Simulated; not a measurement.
**ZnCo2: a trial structure relaxed**

Aim: relax ZnCo2 from this start, structure listed in a database for this formula (P-3m1, No. 164), and see where it ends.

Program: an electronic-structure code. Level of theory: DFT r2SCAN, scalar-relativistic, plane waves, PAW. These are calculated values, not measurements.

**1. Starting point**

It takes space group P-3m1 (No. 164, trigonal). Conventional cell: a = 2.570 Å, b = 2.570 Å, c = 6.207 Å, α = 90.00°, β = 90.00°, γ = 120.00°. Around Zn (site symmetry -3m) lie 6 Zn at 2.57 Å and 6 Co at 2.61 Å. Around Co (site symmetry 3m) lie 9 Co at 2.41 to 2.57 Å and 3 Zn at 2.61 Å.

Coordinates:

```
Zn Co
1.0
     2.56954    0.00000    0.00000
    -1.28477    2.22529    0.00000
     0.00000    0.00000    6.20707
Zn Co
1 2
Direct
  0.00000 0.00000 0.00000
  0.33333 0.66667 0.65327
  0.66667 0.33333 0.34673
```

**2. Probe: one point at the start**

The input, input.yaml:

```yaml
crystal:
  lattice:
    - [2.5695445368, 0.0, 0.0]
    - [-1.2847722684, 2.225290845, 0.0]
    - [0.0, 0.0, 6.207065]
  atoms:
    - { symbol: Zn, position: [0.0, 0.0, 0.0] }
    - { symbol: Co, position: [0.33333333, 0.66666667, 0.653271], spin: 3.0 }
    - { symbol: Co, position: [0.66666667, 0.33333333, 0.346729], spin: 3.0 }
basis:
  ecutwfc: 500
kpoints:
  mp_grid: { grid: [12, 12, 4] }
hamiltonian:
  xc: r2scan
scf:
  occupations: { method: gaussian, width: 0.1 }
  lower_state_search: "off"
output:
  forces: true
  stress: true
  eigenvalues: true
  populations: true
magnetization:
  spin_polarized: true
```

Run with:

```sh
$ dft run input.yaml --threads 1 --pin off --max-ram 2560MiB --backend cpu --events-out ev --progress --plain --runs-dir out
```

Standard output:

```text
[... 54 lines left out ...]
SCF 1 converged in 21 iterations: F = -13588.668926 eV  dr2 = 6.34e-9
this state was not tested for a lower state beside it, because the mixer in use, unlike msr1, does not test its closes by its own steps (another_mixer; see scf.mixing.algorithm and scf.lower_state_search)
SCF converged after 21 iterations
Magnetization: 3.3761 μB (24.6880 up, 21.3120 down)
Absolute magnetization: 4.0319 μB (∫|ρ↑−ρ↓|, with the PAW one-centre terms)
Spin contamination: 0.1595 ħ² per cell (⟨S²⟩ above its minimum at these occupations)
Per-site moments (μB) at R_I (Å): [(-0.04259220500143009, 1.0599371214242084), (1.838620578192279, 0.9952471648631754), (1.838620578192279, 0.9952471648631754)]
Free energy (F): -13588.668926 eV
Harris-Foulkes:  -13588.668926 eV  (|F-HF|=1.60e-8)
Internal energy: -13588.661669 eV  (E = F + TS)
E sigma→0 (E₀):  -13588.665298 eV
Entropy (-TS):   -0.007258 eV (-2.419 meV/atom)
Fermi energy:    16.312077 eV
--- Per-component energies (eV) ---
  E_band       = -516.054056
  E_kinetic    = 1037.378675
  E_local      = -7751.731619  (includes V_loc(G=0)·N_el)
  E_nonlocal   = 1528.399250
  E_hartree    = 3285.300970
  E_xc         = -439.685004
  E_vxc        = -514.391391  (∫ρ·V_xc dr)
  E_paw        = -4894.176728  (= ΣΔE_a)
  E_vpaw       = -1418.943732  (= ΣTr[D̂ρ^β])
  E_aug_tail   = 0.000024  (compensation charges beyond the density's cutoff)
  E_vtau       = 32.633938  (kinetic-family band-sum trace: ∫τ·v_τ [+ j·A + Jᵃ·Aᵃ] dr)
  E_ewald      = -6353.374206
  E_core_change = -0.773031  (= ΣΔE_core)
  E_smearing   = -0.007258  (= −TS)
  E_closure    = 0.000000  (closes the sum)
  Σ components = -13588.668926   (vs F -13588.668926, Δ=0.00e0)
--- Forces (eV/Å), atoms counted from 1 ---
  atom   1  Zn    -0.00000000     0.00000000     0.00000000
  atom   2  Co     0.00000000    -0.00000000     0.16491578
  atom   3  Co     0.00000000     0.00000000    -0.16491578
  max |Σ_I F_I| component: 9.25e-18 eV/Å
--- Stress (GPa, compression-positive) ---
       -4.959660       0.000000       0.000000
       -0.000000      -4.959660       0.000000
        0.000000       0.000000      -1.958582
  P = ⅓ Tr σ = -3.9593 GPa (-39.593 kbar)
--- Band table (eV; the first three rows and the last of 138) ---
  k-point 0 ↑: bands = ["-84.0407", "-84.0027", "-45.8928", "-45.7763", "-45.7763", "-45.7388", "-45.7388", "-45.6931", "5.5457", "7.6323", "8.2800", "8.2800", "8.8870", "8.8870", "10.0002", "10.3561", "12.4520", "12.7744", "12.7744", "13.1230", "13.1230", "13.4715", "13.6173", "13.6173", "14.4547", "14.4547", "24.0245", "26.0555", "37.5044", "37.5488", "37.5488", "37.6945"]
  k-point 1 ↑: bands = ["-84.0407", "-84.0027", "-45.8927", "-45.7763", "-45.7763", "-45.7388", "-45.7388", "-45.6932", "5.7129", "7.6510", "8.2801", "8.2801", "8.7917", "8.8881", "8.8881", "11.0423", "12.7792", "12.7792", "12.8230", "13.1091", "13.1091", "13.6103", "13.6103", "13.9761", "14.4712", "14.4712", "21.4872", "29.1658", "36.9647", "37.4973", "37.4973", "37.6558"]
  k-point 2 ↑: bands = ["-84.0407", "-84.0027", "-45.8926", "-45.7763", "-45.7763", "-45.7388", "-45.7388", "-45.6933", "5.9308", "7.7474", "8.0172", "8.2801", "8.2801", "8.8892", "8.8892", "11.1941", "12.7841", "12.7841", "12.9543", "13.0951", "13.0951", "13.6035", "13.6035", "14.4872", "14.4872", "14.9246", "19.7865", "32.8267", "34.1087", "36.8803", "37.4530", "37.4530"]
  k-point 68 ↓: bands = ["-81.0671", "-81.0671", "-43.0327", "-43.0327", "-43.0028", "-42.9205", "-42.8848", "-42.8848", "8.1819", "8.1819", "8.2127", "8.2127", "8.5692", "13.3819", "13.3819", "13.3977", "14.0080", "14.2121", "14.7863", "14.7863", "16.4789", "16.4789", "17.0363", "18.8594", "18.8594", "20.5572", "20.9459", "22.2285", "22.2285", "27.9352", "27.9352", "28.0640"]
--- Löwdin populations: 3 sites ---
  site symbol       q [e]    m [muB]
     0     Zn     11.2371    -0.0026
     1     Co     16.8795     1.8086
     2     Co     16.8795     1.8086
  spilling = 0.021826 (of n_electrons = 46.000000)
```

Run time: 40 s. Hardware: 1 thread of Arm Neoverse V2, shared host; peak memory 0.51 GiB.

By site:

```tsv
atom	moment in the atom's sphere (μB)	Löwdin electrons
Zn1	-0.04	11.24
Co2	1.84	16.88
Co3	1.84	16.88
```

The Löwdin counts miss 1.00 of the 46 electrons, which the atomic orbitals do not span, so they are no charges.

From the probe: pressure -4.0 GPa, largest force 0.16 eV/Å, gap on this mesh none (metal). The gap decides the next run's mesh: 24×24×8 points.

**3. The relaxation**

The input, input.yaml:

```yaml
crystal:
  lattice:
    - [2.5695445368, 0.0, 0.0]
    - [-1.2847722684, 2.225290845, 0.0]
    - [0.0, 0.0, 6.207065]
  atoms:
    - { symbol: Zn, position: [0.0, 0.0, 0.0] }
    - { symbol: Co, position: [0.33333333, 0.66666667, 0.653271], spin: 2.02 }
    - { symbol: Co, position: [0.66666667, 0.33333333, 0.346729], spin: 2.02 }
basis:
  ecutwfc: 500
kpoints:
  mp_grid: { grid: [24, 24, 8] }
hamiltonian:
  xc: r2scan
scf:
  occupations: { method: gaussian, width: 0.1 }
output:
  forces: true
  stress: true
  eigenvalues: true
  populations: true
magnetization:
  spin_polarized: true
relax:
  adjacent_minimum: "off"
  f_tol: 0.01
  max_steps: 80
  cell: { stress_tol: 0.05 }
```

Run with:

```sh
$ dft run input.yaml --threads 1 --pin off --max-ram 2560MiB --backend cpu --events-out ev --progress --plain --runs-dir out
```

Standard output:

```text
Warning: RAYON_NUM_THREADS=1 ignored (pool sized by the plan → 1); use --threads N
Engine: dft, aarch64-unknown-linux-gnu
Pseudopotentials: kind: paw
Pseudopotential: Zn, paw, valence charge 12, recommended cutoff 500 eV (meta_gga), Zn.paw
Pseudopotential: Co, paw, valence charge 17, recommended cutoff 500 eV (meta_gga), Co.paw
Functional definition: r2SCAN
  parameter k0 = 0.174
  parameter k1 = 0.065
  parameter a1 = 4.9479
  exchange = r2scan_x(k0 = k0, k1 = k1, a1 = a1)
  correlation = r2scan_c
Crystal: 3 atoms, lattice volume = 35.492 Å³
Basis set: ecut = 500 eV, 899 PW (Γ), exchange–correlation on 80×80×192 points (64 copies of the dense FFT grid, shifted against one another)
Bands: 31, of which v1, the nominal top of the filled ones, is band 23 counted from 1 (22 counted from 0)
Symmetry: 12 space group operations
Space group: P-3m1 (ITA 164), of the structure as read, at distance tolerance 3.3e-5 Å
Magnetic group: BNS 164.85 (UNI 1315), of the structure as read, at distance tolerance 3.3e-5 Å
k-points: 449 of 4608
Non-local potential: Zn, projectors of the file, l = 0: 2, l = 1: 2, l = 2: 3, l = 3: 1
Non-local potential: Co, projectors of the file, l = 0: 3, l = 1: 2, l = 2: 3, l = 3: 1
PAW form: soft (Blöchl's): semilocal exchange-correlation on the pseudo side does not see the compensation charge
PAW frozen core: Zn, regenerated for the run's functional (the file was generated under x = pbe(κ = 0.804, μ = 0.2195149727645171), c = pbe(β = 0.06672455060314922))
PAW frozen core: Co, regenerated for the run's functional (the file was generated under x = pbe(κ = 0.804, μ = 0.2195149727645171), c = pbe(β = 0.06672455060314922))
PAW one-centre angular grid: Zn, 590 points (default); XC on 261 of its mesh's 2673 points in the sphere
PAW one-centre angular grid: Co, 590 points (default); XC on 160 Gauss nodes
Initial density: superposition of atomic densities (chi_scale 0.1, normalization cell)
Starting moments: Σ|m| = 4.04 μB on 2 of 3 sites
Initial wavefunctions: pseudopotential atomic-orbital guess
Functional: x = r2scan, c = r2scan; τ floored in thin density (d = 2e-4 eV/Å³)
SCF iter   1: F=—  HF=-13587.589435 eV  |F-HF|=—  |Δ(HF+E_count)|=         —  Δρ=5.91e-2 (↑2.83e-2 ↓5.91e-2)  dr2=4.11e0  dr2_τ=1.67e-2  dr2_m=2.53e-1  M=3.709 μB ∫|m|=4.044 μB  β_m=1.00  ethr=3.10e-3  ⟨swp⟩=5.7  Hψ=103370  notcnv=0
Mixer restart at iter 1: flushing history
preconditioner: auto → Kerker (q_TF=auto, 2.849 Å⁻¹)  [metal: Δε(μ)=0.001 eV  Ē_g=10.796 eV  σ=0.100 eV  W_gap=0.00  n_scr=10 (ndim 8)  ℏωp=34.1 eV  f_vac=0.000  D(μ)=1.34/eV (n_scr^D=4)]
spin=Collinear: Kerker preconditioning applied to the charge; magnetization (m = ρ↑ − ρ↓) channel mixes plain (no charge-response kernel on spin).
SCF iter   2: F=—  HF=-13587.754233 eV  |F-HF|=—  |Δ(HF+E_count)|=   1.65e-1  Δρ=2.05e-2 (↑1.90e-2 ↓2.05e-2)  dr2=2.84e0  dr2_τ=5.51e-3  dr2_m=9.96e-3  M=3.593 μB ∫|m|=4.145 μB  β_m=1.00  ethr=3.10e-3  ⟨swp⟩=2.3  Hψ=47152  notcnv=0  defer=2132  κ⁻¹=1.0e0(r=1)
SCF iter   3: F=—  HF=-13588.445821 eV  |F-HF|=—  |Δ(HF+E_count)|=   6.92e-1  Δρ=1.80e-2 (↑1.53e-2 ↓1.80e-2)  dr2=2.24e0  dr2_τ=1.67e-3  dr2_m=2.04e-3  M=3.507 μB ∫|m|=4.153 μB  β_m=1.00  ethr=3.10e-3  ⟨swp⟩=2.0  Hψ=34508  notcnv=0  defer=2123  κ⁻¹=4.1e-2(r=2)
SCF iter   4: F=—  HF=-13588.025125 eV  |F-HF|=—  |Δ(HF+E_count)|=   4.21e-1  Δρ=1.33e-2 (↑1.25e-2 ↓1.33e-2)  dr2=3.67e-1  dr2_τ=1.91e-3  dr2_m=1.18e-3  M=3.281 μB ∫|m|=3.987 μB  β_m=1.00  ethr=3.10e-3  ⟨swp⟩=3.0  Hψ=50745  notcnv=0  defer=2050  κ⁻¹=1.1e-2(r=3)
SCF iter   5: F=—  HF=-13587.707301 eV  |F-HF|=—  |Δ(HF+E_count)|=   3.18e-1  Δρ=1.37e-2 (↑1.12e-2 ↓1.37e-2)  dr2=8.87e-2  dr2_τ=2.93e-3  dr2_m=3.38e-3  M=3.296 μB ∫|m|=3.943 μB  β_m=1.00  ethr=7.97e-4  ⟨swp⟩=2.2  Hψ=40085  notcnv=0  defer=2027  κ⁻¹=9.8e-3(r=4)
SCF iter   6: F=—  HF=-13588.564679 eV  |F-HF|=—  |Δ(HF+E_count)|=         —  Δρ=9.67e-3 (↑5.96e-3 ↓9.67e-3)  dr2=3.69e-2  dr2_τ=5.91e-4  dr2_m=1.82e-3  M=3.435 μB ∫|m|=4.051 μB  β_m=1.00  ethr=1.93e-4  ⟨swp⟩=2.6  Hψ=60775  notcnv=0  defer=2049
Mixer restart at iter 6: flushing history
SCF iter   7: F=—  HF=-13588.611149 eV  |F-HF|=—  |Δ(HF+E_count)|=   4.65e-2  Δρ=7.47e-3 (↑5.24e-3 ↓7.47e-3)  dr2=2.84e-2  dr2_τ=6.24e-4  dr2_m=5.17e-4  M=3.455 μB ∫|m|=4.071 μB  β_m=1.00  ethr=8.02e-5  ⟨swp⟩=1.9  Hψ=33270  notcnv=0  defer=2056  κ⁻¹=1.0e0(r=1)
SCF iter   8: F=—  HF=-13588.663647 eV  |F-HF|=—  |Δ(HF+E_count)|=   5.25e-2  Δρ=4.00e-3 (↑3.20e-3 ↓4.00e-3)  dr2=1.68e-2  dr2_τ=1.61e-4  dr2_m=7.42e-5  M=3.490 μB ∫|m|=4.106 μB  β_m=1.00  ethr=6.17e-5  ⟨swp⟩=2.0  Hψ=48251  notcnv=0  defer=2154  κ⁻¹=3.5e-2(r=2)
SCF iter   9: F=—  HF=-13588.668414 eV  |F-HF|=—  |Δ(HF+E_count)|=   4.77e-3  Δρ=1.55e-3 (↑1.31e-3 ↓1.55e-3)  dr2=4.16e-3  dr2_τ=1.31e-5  dr2_m=9.25e-6  M=3.498 μB ∫|m|=4.113 μB  β_m=1.00  ethr=3.64e-5  ⟨swp⟩=1.7  Hψ=31730  notcnv=0  defer=2154  κ⁻¹=1.6e-2(r=3)
SCF iter  10: F=—  HF=-13588.668257 eV  |F-HF|=—  |Δ(HF+E_count)|=   1.57e-4  Δρ=8.02e-4 (↑6.69e-4 ↓8.02e-4)  dr2=2.82e-4  dr2_τ=6.82e-6  dr2_m=3.91e-6  M=3.491 μB ∫|m|=4.105 μB  β_m=1.00  ethr=9.04e-6  ⟨swp⟩=2.0  Hψ=41711  notcnv=0  defer=2127  κ⁻¹=5.0e-3(r=4)
SCF iter  11: F=—  HF=-13588.668639 eV  |F-HF|=—  |Δ(HF+E_count)|=   3.82e-4  Δρ=6.65e-4 (↑4.34e-4 ↓6.65e-4)  dr2=1.48e-4  dr2_τ=1.85e-6  dr2_m=5.86e-6  M=3.492 μB ∫|m|=4.104 μB  β_m=1.00  ethr=6.12e-7  ⟨swp⟩=2.4  Hψ=44970  notcnv=0  defer=2126  κ⁻¹=1.4e-3(r=5)
SCF iter  12: F=—  HF=-13588.669448 eV  |F-HF|=—  |Δ(HF+E_count)|=   8.09e-4  Δρ=4.23e-4 (↑2.77e-4 ↓4.23e-4)  dr2=4.30e-5  dr2_τ=1.02e-6  dr2_m=2.75e-6  M=3.494 μB ∫|m|=4.103 μB  β_m=1.00  ethr=3.23e-7  ⟨swp⟩=2.2  Hψ=44748  notcnv=0  defer=2126  κ⁻¹=3.5e-4(r=6)
SCF iter  13: F=—  HF=-13588.669692 eV  |F-HF|=—  |Δ(HF+E_count)|=   2.44e-4  Δρ=2.64e-4 (↑2.28e-4 ↓2.64e-4)  dr2=2.01e-5  dr2_τ=6.85e-7  dr2_m=7.05e-7  M=3.496 μB ∫|m|=4.102 μB  β_m=1.00  ethr=9.35e-8  ⟨swp⟩=2.0  Hψ=46216  notcnv=0  defer=2125  κ⁻¹=1.0e-4(r=7)
SCF iter  14: F=—  HF=-13588.669796 eV  |F-HF|=—  |Δ(HF+E_count)|=   1.04e-4  Δρ=1.22e-4 (↑9.23e-5 ↓1.22e-4)  dr2=4.37e-6  dr2_τ=1.14e-7  dr2_m=3.75e-7  M=3.496 μB ∫|m|=4.100 μB  β_m=1.00  ethr=4.37e-8  ⟨swp⟩=2.0  Hψ=48758  notcnv=0  defer=2125  κ⁻¹=1.9e-5(r=8)
SCF iter  15: F=—  HF=-13588.669810 eV  |F-HF|=—  |Δ(HF+E_count)|=   1.42e-5  Δρ=6.60e-5 (↑5.72e-5 ↓6.60e-5)  dr2=1.18e-6  dr2_τ=4.94e-8  dr2_m=2.66e-8  M=3.496 μB ∫|m|=4.099 μB  β_m=1.00  ethr=9.50e-9  ⟨swp⟩=2.0  Hψ=48652  notcnv=0  defer=2125  κ⁻¹=1.4e-5(r=8)
SCF iter  16: F=—  HF=-13588.669814 eV  |F-HF|=—  |Δ(HF+E_count)|=   3.63e-6  Δρ=5.57e-5 (↑3.88e-5 ↓5.57e-5)  dr2=7.81e-7  dr2_τ=2.52e-8  dr2_m=7.29e-8  M=3.496 μB ∫|m|=4.099 μB  β_m=1.00  ethr=2.56e-9  ⟨swp⟩=2.0  Hψ=43068  notcnv=0  defer=2125  κ⁻¹=3.5e-6(r=8)
SCF iter  17: F=—  HF=-13588.669816 eV  |F-HF|=—  |Δ(HF+E_count)|=   2.65e-6  Δρ=1.01e-5 (↑9.59e-6 ↓1.01e-5)  dr2=5.51e-8  dr2_τ=6.70e-10  dr2_m=8.50e-9  M=3.496 μB ∫|m|=4.098 μB  β_m=1.00  ethr=1.70e-9  ⟨swp⟩=2.0  Hψ=48781  notcnv=0  defer=2125  κ⁻¹=1.1e-6(r=8)
SCF iter  18: F=—  HF=-13588.669817 eV  |F-HF|=—  |Δ(HF+E_count)|=   1.14e-7  Δρ=4.66e-6 (↑4.66e-6 ↓4.63e-6)  dr2=1.03e-8  dr2_τ=3.37e-10  dr2_m=2.15e-10  M=3.496 μB ∫|m|=4.098 μB  β_m=1.00  ethr=1.20e-10  ⟨swp⟩=2.0  Hψ=47720  notcnv=0  defer=2125  κ⁻¹=2.0e-5(r=8)
SCF iter  19: F=—  HF=-13588.669817 eV  |F-HF|=—  |Δ(HF+E_count)|=   9.15e-8  Δρ=2.96e-6 (↑2.65e-6 ↓2.96e-6)  dr2=3.04e-9  dr2_τ=5.64e-11  dr2_m=2.36e-10  M=3.496 μB ∫|m|=4.098 μB  β_m=1.00  ethr=2.24e-11  ⟨swp⟩=2.0  Hψ=48752  notcnv=0  defer=2125  κ⁻¹=6.8e-6(r=8)
SCF iter  20: F=-13588.669817 eV  HF=-13588.669817 eV  |F-HF|=6.03e-9  |Δ(HF+E_count)|=   1.17e-8  Δρ=2.04e-6 (↑2.04e-6 ↓1.95e-6)  dr2=1.91e-9  dr2_τ=2.21e-11  dr2_m=3.01e-11  M=3.496 μB ∫|m|=4.098 μB  ethr=6.61e-12  ⟨swp⟩=8.0  Hψ=116235  notcnv=0
SCF 1 converged in 20 iterations: F = -13588.669817 eV  dr2 = 1.91e-9
relax step   1: F+E_penalty+E_count = -13588.66981668 eV  Δ(F+E_penalty+E_count) = +0.000e0 eV  max|allowed force component| = 1.621e-1 eV/Å  Δτ_max = 0.0000 Å  P = -3.308 GPa  Ω = 35.492 Å³  (20 SCF iters, dr2 threshold 1.00e-7 eV, accepted)
[... 18 lines left out ...]
relax step   2: F+E_penalty+E_count = -13588.68069939 eV  Δ(F+E_penalty+E_count) = -1.088e-2 eV  max|allowed force component| = 7.472e-2 eV/Å  Δτ_max = 0.0057 Å  P = -1.312 GPa  Ω = 35.021 Å³  energy of the carried Pulay correction = +3.238e-4 eV  (11 SCF iters, dr2 threshold 3.00e-7 eV, accepted)
[... 16 lines left out ...]
relax step   3: F+E_penalty+E_count = -13588.68327876 eV  Δ(F+E_penalty+E_count) = -2.579e-3 eV  max|allowed force component| = 7.699e-3 eV/Å  Δτ_max = 0.0046 Å  P = +0.112 GPa  Ω = 34.707 Å³  energy of the carried Pulay correction = +5.418e-4 eV  (11 SCF iters, dr2 threshold 3.00e-7 eV, accepted)
[... 13 lines left out ...]
relax step   4: F+E_penalty+E_count = -13588.68327458 eV  Δ(F+E_penalty+E_count) = +4.176e-6 eV  max|allowed force component| = 1.638e-3 eV/Å  Δτ_max = 0.0004 Å  P = +0.002 GPa  Ω = 34.731 Å³  energy of the carried Pulay correction = +5.254e-4 eV  (9 SCF iters, dr2 threshold 3.43e-8 eV, accepted)
[... 17 lines left out ...]
relax step   5: F+E_penalty+E_count = -13588.68280814 eV  Δ(F+E_penalty+E_count) = +4.664e-4 eV  max|allowed force component| = 1.570e-3 eV/Å  Δτ_max = 0.0000 Å  P = -0.019 GPa  Ω = 34.731 Å³  stress off target by 3.24e-2 GPa  SCF on the basis re-selected at this cell (its energy is not comparable with the rows above)  (13 SCF iters)
basis re-selected at this cell: Δ(F+E_penalty+E_count) = +4.664e-4 eV, ΔP = -0.020 GPa vs the last step (what re-selecting the basis moved, of the pressure what is left beyond the Pulay correction that the steps carried, after the strain that the cell walked since its last selection, with what the two solves' SCF thresholds leave and, on support functions, any second-order correction that the steps lacked; it is no measure of the basis error at this ecutwfc). This SCF's stress stands 3.24e-2 GPa from its target on what of the cell is left free (relax.cell.stress_tol is 5.00e-2 GPa) and its largest allowed force component is 1.57e-3 eV/Å (relax.f_tol is 1.00e-2 eV/Å): within both
SCF converged after 13 iterations
Stability not checked: this state was not tested for a lower state beside it, because the mixer in use, unlike msr1, does not test its closes by its own steps (another_mixer; see scf.mixing.algorithm and scf.lower_state_search)
Magnetization: 3.4771 μB (24.7386 up, 21.2614 down)
Absolute magnetization: 4.0748 μB (∫|ρ↑−ρ↓|, with the PAW one-centre terms)
Spin contamination: 0.1510 ħ² per cell (⟨S²⟩ above its minimum at these occupations)
Per-site moments (μB) at R_I (Å): [(-0.03182597548414661, 1.0478249971307616), (1.8733724336779491, 0.9982493047308632), (1.873372433677949, 0.9982493047308632)]
Free energy (F): -13588.682808 eV
Harris-Foulkes:  -13588.682808 eV  (|F-HF|=0.00e0)
Internal energy: -13588.675708 eV  (E = F + TS)
E sigma→0 (E₀):  -13588.679258 eV
Entropy (-TS):   -0.007100 eV (-2.367 meV/atom)
Fermi energy:    16.717871 eV
--- Per-component energies (eV) ---
  E_band       = -498.382870
  E_kinetic    = 1038.613541
  E_local      = -7656.388722  (includes V_loc(G=0)·N_el)
  E_nonlocal   = 1527.725317
  E_hartree    = 3246.242187
  E_xc         = -440.416364
  E_vxc        = -515.436694  (∫ρ·V_xc dr)
  E_paw        = -4893.668237  (= ΣΔE_a)
  E_vpaw       = -1418.068941  (= ΣTr[D̂ρ^β])
  E_aug_tail   = 0.000031  (compensation charges beyond the density's cutoff)
  E_vtau       = 32.688003  (kinetic-family band-sum trace: ∫τ·v_τ [+ j·A + Jᵃ·Aᵃ] dr)
  E_ewald      = -6410.010431
  E_core_change = -0.773031  (= ΣΔE_core)
  E_smearing   = -0.007100  (= −TS)
  E_closure    = -0.000000  (closes the sum)
  Σ components = -13588.682808   (vs F -13588.682808, Δ=0.00e0)
--- Forces (eV/Å), atoms counted from 1 ---
  atom   1  Zn     0.00000000    -0.00000000     0.00000000
  atom   2  Co    -0.00000000     0.00000000    -0.00157045
  atom   3  Co    -0.00000000    -0.00000000     0.00157045
  max |Σ_I F_I| component: 3.70e-17 eV/Å
--- Stress (GPa, compression-positive) ---
       -0.032450      -0.000000       0.000000
        0.000000      -0.032450       0.000000
        0.000000       0.000000       0.008571
  P = ⅓ Tr σ = -0.0188 GPa (-0.188 kbar)
--- Band table (eV; the first three rows and the last of 898) ---
  k-point 0 ↑: bands = ["-83.6704", "-83.6338", "-45.5271", "-45.3885", "-45.3885", "-45.3540", "-45.3540", "-45.3295", "5.7762", "7.9534", "8.6510", "8.6510", "9.2964", "9.2964", "10.2632", "10.6667", "12.7647", "13.1698", "13.1698", "13.5069", "13.5069", "13.7357", "14.0326", "14.0326", "14.8302", "14.8302", "24.3568", "26.3577", "38.2343", "38.4899", "38.5928"]
[... 3 lines left out ...]
--- Relaxed structure (4 steps of the walk, 4 accepted, 1 SCFs on fresh bases) ---
  F+E_penalty+E_count = -13588.68280814 eV   max|allowed force component| = 1.570e-3 eV/Å   (the final SCF, on the basis selected at the relaxed cell)
  cell:  # Å, volume = 34.7309 Å³
    - [2.5401818112260885, 0.0, 0.0]
    - [-1.2700909056130443, 2.19986197875296, -3.4776530946557914e-34]
    - [0.0, -9.700313491318796e-34, 6.215216128607141]
  atoms:
    - { symbol: Zn, position: [1.8367027825443415e-35, -2.884911199666446e-35, -2.9112046044453757e-21] }
    - { symbol: Co, position: [0.3333333333333333, 0.6666666666666666, 0.6548603172761729] }
    - { symbol: Co, position: [0.6666666666666666, 0.3333333333333333, 0.3451396827238273] }
--- Löwdin populations: 3 sites ---
  site symbol       q [e]    m [muB]
     0     Zn     11.2378     0.0077
     1     Co     16.8803     1.8473
     2     Co     16.8803     1.8473
  spilling = 0.021775 (of n_electrons = 46.000000)
```

It took 12 min on 1 thread of Arm Neoverse V2, shared host; peak memory 1.1 GiB.

The steps of the relaxation:

```csv
step,energy from step 1 (eV/cell),largest force component (eV/Å),pressure (GPa),volume (Å³)
1,0.0000,0.1621,-3.31,35.49
2,-0.0109,0.0747,-1.31,35.02
3,-0.0135,0.0077,0.11,34.71
4,-0.0135,0.0016,0.00,34.73
5,-0.0130,0.0016,-0.02,34.73
```

Step 1 is the start. Step 5 repeats the geometry before it on a plane-wave basis chosen anew for that cell, so its energy need not be comparable with the rows above.

|  | before | after | change |
| --- | --- | --- | --- |
| a (Å) | 2.570 | 2.540 | -1.1 % |
| b (Å) | 2.570 | 2.540 | -1.1 % |
| c (Å) | 6.207 | 6.215 | +0.1 % |
| volume (Å³/atom) | 11.83 | 11.58 | -2.1 % |
| shortest distance (Å) | 2.413 | 2.420 | +0.3 % |
| space group (0.01 Å) | P-3m1 | P-3m1 | same |

Forces and stress were held to the start's 12 operations: a distortion of lower symmetry was not tested.

Per atom:

```tsv
atom	moment in the atom's sphere (μB)	Löwdin electrons
Zn1	-0.03	11.24
Co2	1.87	16.88
Co3	1.87	16.88
```

The Löwdin counts miss 1.00 of the 46 electrons, which the atomic orbitals do not span, so they are no charges.

[end of part 1 of 2]
